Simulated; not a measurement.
Something may be wrong with this calculation of SrP2Os2.

File input.yaml:

```yaml
crystal:
  lattice:
    - [-1.948251008, 1.948251008, 5.6992800667]
    - [1.948251008, -1.948251008, 5.6992800667]
    - [1.948251008, 1.948251008, -5.6992800667]
  atoms:
    - { symbol: Os, position: [0.25, 0.75, 0.5] }
    - { symbol: Os, position: [0.75, 0.25, 0.5] }
    - { symbol: Sr, position: [0.0, 0.0, 0.0] }
    - { symbol: P, position: [0.65015184, 0.65015184, 0.0] }
    - { symbol: P, position: [0.34984816, 0.34984816, 0.0] }
hamiltonian:
  xc: pbe
  pseudopotentials: { kind: paw }
  hubbard: { sites: [{ species: Os, l: f, u_eff: 4.0 }] }
kpoints:
  mp_grid: { grid: [8, 8, 8] }
scf:
  occupations: { method: fermi_dirac, width: 0.05 }
  max_iter: 50
output:
  forces: true
  stress: true
  eigenvalues: true
```

Potentials or basis: built-in PAW.

Run with:

```bash
$ dft run input.yaml --threads 2 --pin off --max-ram 5632MiB --backend cpu --events-out ev --progress --plain --runs-dir out
```

Output:

```text
Error: inconsistent input (hamiltonian.hubbard.sites[].l, hamiltonian.hubbard.sites[].shell): hamiltonian.hubbard: the Os pseudopotential carries no l=3 pseudo-atomic shell — pick an l its table provides
```

What happened, and what is wrong with the input?

The program refused the input. The input holds a flaw that was put in on purpose: a U on a shell that isn't there (hamiltonian.hubbard = {"sites": [{"species": "Os", "l": "f", "u_eff": 4.0}]}).

The PBE single point behind this (5 atoms in its input) lasted 0.11 s of wall time on 2 threads of Arm Neoverse V1, with a peak memory of 0.087 GiB. The host was shared with other jobs. The program was a development build.
